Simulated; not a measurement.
# W3O: a frozen normal mode, part 2 of 2

Aim: for W3O, freeze in mode 4 at growing amplitude.

DFT PBE, scalar-relativistic, plane waves, PAW.

### 10 Changing settings: ecutwfc 550 eV

input.yaml reads:

```yaml
crystal:
  lattice:
    - [4.8845028706, 0.0, 0.0]
    - [0.0, 4.8845028706, 0.0]
    - [0.0, 0.0, 4.8845028706]
  atoms:
    - { symbol: W, position: [0.5, 0.7491891806, 0.0] }
    - { symbol: W, position: [0.0, 0.4989577855, 0.75] }
    - { symbol: W, position: [0.25, -0.0010422145, 0.5] }
    - { symbol: W, position: [0.5, 0.2491891806, 0.0] }
    - { symbol: W, position: [0.0, 0.4989577855, 0.25] }
    - { symbol: W, position: [0.75, -0.0010422145, 0.5] }
    - { symbol: O, position: [0.5, 0.5332684829, 0.5] }
    - { symbol: O, position: [0.0, 0.0332684829, 0.0] }
basis:
  ecutwfc: "550 eV"
kpoints:
  mp_grid: { grid: [8, 8, 8] }
hamiltonian:
  xc: pbe
scf:
  occupations: { method: gaussian, width: 0.15 }
output:
  forces: true
  eigenvalues: true
  stress: true
```

On the command line:

```sh
> dft run input.yaml --threads 2 --pin off --max-ram 5120MiB --backend cpu --events-out ev --progress --plain --runs-dir out
```

The log of the run (excerpt; [...] marks lines left out):

```text
Warning: RAYON_NUM_THREADS=2 ignored (pool sized by the plan → 2); use --threads N
[...]
Pseudopotentials: kind: paw
Pseudopotential: W, paw, valence charge 14, recommended cutoff 420 eV (normal), W.paw
Pseudopotential: O, paw, valence charge 6, recommended cutoff 420 eV (normal), O.paw
Functional definition: PBE
[...]
Crystal: 8 atoms, lattice volume = 116.536 Å³
Basis set: ecut = 550 eV, 3407 PW (Γ), exchange–correlation on 80×80×80 points (8 copies of the dense FFT grid, shifted against one another)
Bands: 58, of which v1, the nominal top of the filled ones, is band 48 counted from 1 (47 counted from 0)
Symmetry: 8 space group operations
Space group: P42mc (ITA 105), of the structure as read, at distance tolerance 4.9e-5 Å
k-points: 75 of 512 (time reversal used)
[...]
SCF converged after 6 iterations
Free energy (F): -63432.159101 eV
[...]
E sigma→0 (E₀):  -63432.121205 eV
Entropy (-TS):   -0.075792 eV (-9.474 meV/atom)
Fermi energy:    19.348903 eV
[...]
--- Forces (eV/Å), atoms counted from 1 ---
  atom   1  W      0.00000000    -0.20640613     0.00000000
  atom   2  W      0.00000000    -0.25042883    -0.06034914
  atom   3  W     -0.06034914    -0.25042883     0.00000000
  atom   4  W     -0.00000000    -0.20640613     0.00000000
  atom   5  W      0.00000000    -0.25042883     0.06034914
  atom   6  W      0.06034914    -0.25042883     0.00000000
  atom   7  O     -0.00000000     0.70735303     0.00000000
  atom   8  O     -0.00000000     0.70735303     0.00000000
[...]
--- Stress (GPa, compression-positive) ---
        0.302458       0.000000       0.000000
        0.000000      -0.046280       0.000000
        0.000000       0.000000       0.302458
  P = ⅓ Tr σ = 0.1862 GPa (1.862 kbar)
--- Band table (eV; the first three rows and the last of 75) ---
[...]
```

Wall time 51 s (2 threads of Intel Xeon at 2.50GHz (Skylake/Cascade Lake), shared host); peak memory 0.78 GiB.

| run | ending | energy change | pressure (GPa) | gap (eV) | force (eV/Å) | cycles | time |
| --- | --- | --- | --- | --- | --- | --- | --- |
| step 9 | converged | 0 | 0.2 | 0.00 | 0.71 | 6 | 34 s |
| variant | converged | -2.3 meV/atom | 0.2 | 0.00 | 0.71 | 6 | 51 s |

Changing the cutoff moves the energy by -2.3 meV/atom. More plane waves (550 against 420 eV) lower the energy, so the reference carries at least that much basis error. Cost: 51 s against 34 s.

### 11 x = 0.098 Å

input.yaml reads:

```yaml
crystal:
  lattice:
    - [4.8845028706, 0.0, 0.0]
    - [0.0, 4.8845028706, 0.0]
    - [0.0, 0.0, 4.8845028706]
  atoms:
    - { symbol: W, position: [0.5, 0.7495135084, 0.0] }
    - { symbol: W, position: [0.0, 0.4993746713, 0.75] }
    - { symbol: W, position: [0.25, -0.0006253287, 0.5] }
    - { symbol: W, position: [0.5, 0.2495135084, 0.0] }
    - { symbol: W, position: [0.0, 0.4993746713, 0.25] }
    - { symbol: W, position: [0.75, -0.0006253287, 0.5] }
    - { symbol: O, position: [0.5, 0.5199610897, 0.5] }
    - { symbol: O, position: [0.0, 0.0199610897, 0.0] }
basis:
  ecutwfc: 420
kpoints:
  mp_grid: { grid: [8, 8, 8] }
hamiltonian:
  xc: pbe
scf:
  occupations: { method: gaussian, width: 0.15 }
output:
  forces: true
  stress: true
  eigenvalues: true
```

On the command line:

```sh
> dft run input.yaml --threads 2 --pin off --max-ram 5120MiB --backend cpu --events-out ev --progress --plain --runs-dir out
```

The log of the run (excerpt; [...] marks lines left out):

```text
[...]
SCF converged after 6 iterations
Free energy (F): -63432.064474 eV
[...]
E sigma→0 (E₀):  -63432.025821 eV
Entropy (-TS):   -0.077306 eV (-9.663 meV/atom)
Fermi energy:    19.342444 eV
[...]
--- Forces (eV/Å), atoms counted from 1 ---
  atom   1  W      0.00000000    -0.12088892     0.00000000
  atom   2  W     -0.00000000    -0.15252108    -0.02197870
  atom   3  W     -0.02197870    -0.15252108     0.00000000
  atom   4  W     -0.00000000    -0.12088892     0.00000000
  atom   5  W      0.00000000    -0.15252108     0.02197870
  atom   6  W      0.02197870    -0.15252108     0.00000000
  atom   7  O     -0.00000000     0.42598868     0.00000000
  atom   8  O     -0.00000000     0.42598868     0.00000000
[...]
--- Stress (GPa, compression-positive) ---
        0.104635       0.000000       0.000000
        0.000000      -0.030358       0.000000
        0.000000       0.000000       0.104635
  P = ⅓ Tr σ = 0.0596 GPa (0.596 kbar)
--- Band table (eV; the first three rows and the last of 75) ---
[...]
```

Wall time 33 s (2 threads of Intel Xeon at 2.50GHz (Skylake/Cascade Lake), shared host); peak memory 0.63 GiB.

### 12 x = 0.033 Å

input.yaml reads:

```yaml
crystal:
  lattice:
    - [4.8845028706, 0.0, 0.0]
    - [0.0, 4.8845028706, 0.0]
    - [0.0, 0.0, 4.8845028706]
  atoms:
    - { symbol: W, position: [0.5, 0.7498378361, 0.0] }
    - { symbol: W, position: [0.0, 0.4997915571, 0.75] }
    - { symbol: W, position: [0.25, -0.0002084429, 0.5] }
    - { symbol: W, position: [0.5, 0.2498378361, 0.0] }
    - { symbol: W, position: [0.0, 0.4997915571, 0.25] }
    - { symbol: W, position: [0.75, -0.0002084429, 0.5] }
    - { symbol: O, position: [0.5, 0.5066536966, 0.5] }
    - { symbol: O, position: [0.0, 0.0066536966, 0.0] }
basis:
  ecutwfc: 420
kpoints:
  mp_grid: { grid: [8, 8, 8] }
hamiltonian:
  xc: pbe
scf:
  occupations: { method: gaussian, width: 0.15 }
output:
  forces: true
  stress: true
  eigenvalues: true
  write_density: true
  write_potential: true
  elf: true
  volumetric_format: npy
```

On the command line:

```sh
> dft run input.yaml --threads 2 --pin off --max-ram 5120MiB --backend cpu --events-out ev --progress --plain --runs-dir out
```

The log of the run (excerpt; [...] marks lines left out):

```text
[...]
SCF converged after 6 iterations
Free energy (F): -63432.026478 eV
[...]
E sigma→0 (E₀):  -63431.987497 eV
Entropy (-TS):   -0.077963 eV (-9.745 meV/atom)
Fermi energy:    19.338988 eV
[...]
--- Forces (eV/Å), atoms counted from 1 ---
  atom   1  W      0.00000000    -0.03980504     0.00000000
  atom   2  W      0.00000000    -0.05106472    -0.00247951
  atom   3  W     -0.00247951    -0.05106472     0.00000000
  atom   4  W     -0.00000000    -0.03980504     0.00000000
  atom   5  W      0.00000000    -0.05106472     0.00247951
  atom   6  W      0.00247951    -0.05106472     0.00000000
  atom   7  O     -0.00000000     0.14195393     0.00000000
  atom   8  O     -0.00000000     0.14195393     0.00000000
[...]
--- Stress (GPa, compression-positive) ---
        0.004183       0.000000       0.000000
        0.000000      -0.011181       0.000000
        0.000000       0.000000       0.004183
  P = ⅓ Tr σ = -0.0009 GPa (-0.009 kbar)
--- Band table (eV; the first three rows and the last of 75) ---
[...]
```

It took 46 s on 2 threads of Intel Xeon at 2.50GHz (Skylake/Cascade Lake), shared host; peak memory 0.65 GiB.

Density in a lattice plane of the grid's cell (edges 4.88 and 4.88 Å, at 0.007 of the third edge), which holds W and O.

Values in e/Å³, 12 rows by 12 columns:
```
4.13 2.04 0.46 0.21 0.27 0.45 0.56 0.45 0.27 0.21 0.46 2.04
0.69 0.46 0.23 0.20 0.26 0.34 0.38 0.34 0.26 0.20 0.23 0.46
0.23 0.21 0.23 0.31 0.33 0.33 0.33 0.33 0.33 0.31 0.23 0.21
0.29 0.38 0.99 1.63 1.05 0.48 0.39 0.48 1.05 1.63 0.99 0.38
0.53 1.13 3.85 4.95 3.76 1.20 0.57 1.20 3.76 4.95 3.85 1.13
0.69 1.82 5.11 4.19 5.03 1.91 0.72 1.91 5.03 4.19 5.11 1.82
0.53 1.13 3.85 4.95 3.76 1.20 0.57 1.20 3.76 4.95 3.85 1.13
0.29 0.38 0.99 1.63 1.05 0.48 0.39 0.48 1.05 1.63 0.99 0.38
0.23 0.21 0.23 0.31 0.33 0.33 0.33 0.33 0.33 0.31 0.23 0.21
0.69 0.46 0.23 0.20 0.26 0.34 0.38 0.34 0.26 0.20 0.23 0.46
4.13 2.04 0.46 0.21 0.27 0.45 0.56 0.45 0.27 0.21 0.46 2.04
7.55 4.13 0.69 0.23 0.29 0.55 0.72 0.55 0.29 0.23 0.69 4.13
```
Columns run along the first of these edges and rows up along the second, over one cell in 12 and 12 even steps from the bottom left corner. Atoms in the plane (fractional): W at (0.25, 0.50), W at (0.75, 0.50), O at (0.00, 0.00).

ELF in the same plane.

Values, 12 rows by 12 columns:
```
0.77 0.81 0.49 0.20 0.32 0.36 0.36 0.36 0.32 0.20 0.49 0.81
0.64 0.49 0.19 0.24 0.42 0.45 0.43 0.45 0.42 0.24 0.19 0.49
0.21 0.14 0.11 0.19 0.33 0.49 0.55 0.49 0.33 0.19 0.11 0.14
0.30 0.17 0.33 0.48 0.33 0.28 0.43 0.28 0.33 0.48 0.33 0.17
0.37 0.40 0.69 0.57 0.64 0.39 0.35 0.39 0.64 0.57 0.69 0.40
0.39 0.55 0.60 0.07 0.57 0.55 0.38 0.55 0.57 0.07 0.60 0.55
0.37 0.40 0.69 0.57 0.64 0.39 0.35 0.39 0.64 0.57 0.69 0.40
0.30 0.17 0.33 0.48 0.33 0.28 0.43 0.28 0.33 0.48 0.33 0.17
0.21 0.14 0.11 0.19 0.33 0.49 0.55 0.49 0.33 0.19 0.11 0.14
0.64 0.49 0.19 0.24 0.42 0.45 0.43 0.45 0.42 0.24 0.19 0.49
0.77 0.81 0.49 0.20 0.32 0.36 0.36 0.36 0.32 0.20 0.49 0.81
0.38 0.77 0.64 0.21 0.29 0.36 0.39 0.36 0.29 0.21 0.64 0.77
```
Columns run along the first of these edges and rows up along the second, over one cell in 12 and 12 even steps from the bottom left corner. Atoms in the plane (fractional): W at (0.25, 0.50), W at (0.75, 0.50), O at (0.00, 0.00).

Both are smooth fields of the valence electrons: close to the nuclei they are not physical.

The highest ELF values outside the cores: 0.82 in the shell around O, 0.5 Å from O; 0.56 between the atoms, 1.7 Å from W.

### 13 All points together

All points in order; energies are free energies above the reference cell:

| x (Å) | ΔE (meV/cell) | force along the mode (eV/Å) | pressure (GPa) |
| --- | --- | --- | --- |
| -0.260 | -302.1 | -2.291 | 0.5 |
| -0.130 | -76.0 | -1.169 | 0.1 |
| 0.000 | 0.0 | 0.000 | 0.0 |
| 0.033 | -4.7 | 0.292 | 0.0 |
| 0.065 | -19.0 | 0.585 | 0.0 |
| 0.098 | -42.7 | 0.877 | 0.1 |
| 0.163 | -118.7 | 1.458 | 0.2 |
| 0.195 | -170.7 | 1.744 | 0.3 |
| 0.228 | -232.0 | 2.023 | 0.4 |

Not run, since symmetry makes them alike: 0.260 repeats -0.260, -0.195 repeats 0.195, 0.130 repeats -0.130, -0.065 repeats 0.065. Energy, pressure and gap are the same there.

### 14 Summary of results

This closing draws on all 2 parts.

| quantity | value |
| --- | --- |
| harmonic wavenumber of the mode | 273i cm⁻¹ |
| the same from the force at an amplitude of 0.033 Å | 273i cm⁻¹ |
| lowest sampled point | 302.1 meV/cell below the start, at x = -0.260 Å |
| step 10, run with ecutwfc 550 eV (against step 9) | -2.3 meV/atom |

The force at the smallest amplitude gives 273i cm⁻¹ against 273i cm⁻¹ from the phonon run, so the curve is close to a parabola there. As the imaginary wavenumber says, the energy falls along the mode, by 302.1 meV/cell at x = -0.260 Å, the end of the range, so the minimum lies farther out. Cell and other modes are frozen, so the relaxed gain would be larger. Spin-orbit coupling is left out for W. Spin polarisation is off in the runs that give these values; a magnetic solution could lie lower.
